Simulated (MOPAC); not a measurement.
# CsI (SMILES [I][Cs]): PM6-DH+

Wanted: a structure relaxation of CsI. 

The calculation is run with MOPAC 23.2.5.

1 further run of the same task is left out (set aside as unsound or not needed).

## (1) Starting point

CsI: 2 atoms, total charge 0, spin state singlet. SMILES: `[I][Cs]`. All atoms were displaced at random from a relaxed shape. The run starts from this shape.

Bond lengths: I1–Cs2 3.311 Å.

## (2) A geometry optimisation at PM6-DH+

Input file mol.mop:

```
PM6-DH+ PRECISE GNORM=0.01 CYCLES=300 EF DISP GRADIENTS AUX(PRECISION=6) THREADS=1
CsI
[I][Cs]
I -0.000082 1 -0.005571 1 -0.007374 1
Cs 0.008555 1 0.002311 1 3.303273 1
```

The run is started by

```bash
mopac mol.mop
```

Q: Predict the results. Wanted: total energy at the end; dipole moment; HOMO energy; LUMO energy; HOMO–LUMO gap; bond length; heat of formation.

Computed results:

Level: PM6-DH+.

```
               quantity           value
total energy at the end     -9.39614 Eh
          dipole moment          9.83 D
            HOMO energy        -7.96 eV
            LUMO energy        -0.13 eV
          HOMO–LUMO gap         7.83 eV
            bond length         3.023 Å
      heat of formation  -43.5 kcal/mol
```

What this shows: At the final geometry: Bond lengths: I1–Cs2 3.023 Å. The optimisation took 4 steps and changed the energy by -0.076 eV. Experiment gives 3.315 Å for the bond length (Huber and Herzberg, Constants of Diatomic Molecules), so the computed value is 0.292 Å (9 %) too low.

**Sources of the measured values.**

From Huber and Herzberg, Constants of Diatomic Molecules, for the gas: bond length 3.31519 Å.

Timing: the MOPAC run behind this (2 atoms in its input) needed 0.06 s of wall time on one thread of Arm Neoverse N1. The host was shared with other jobs.
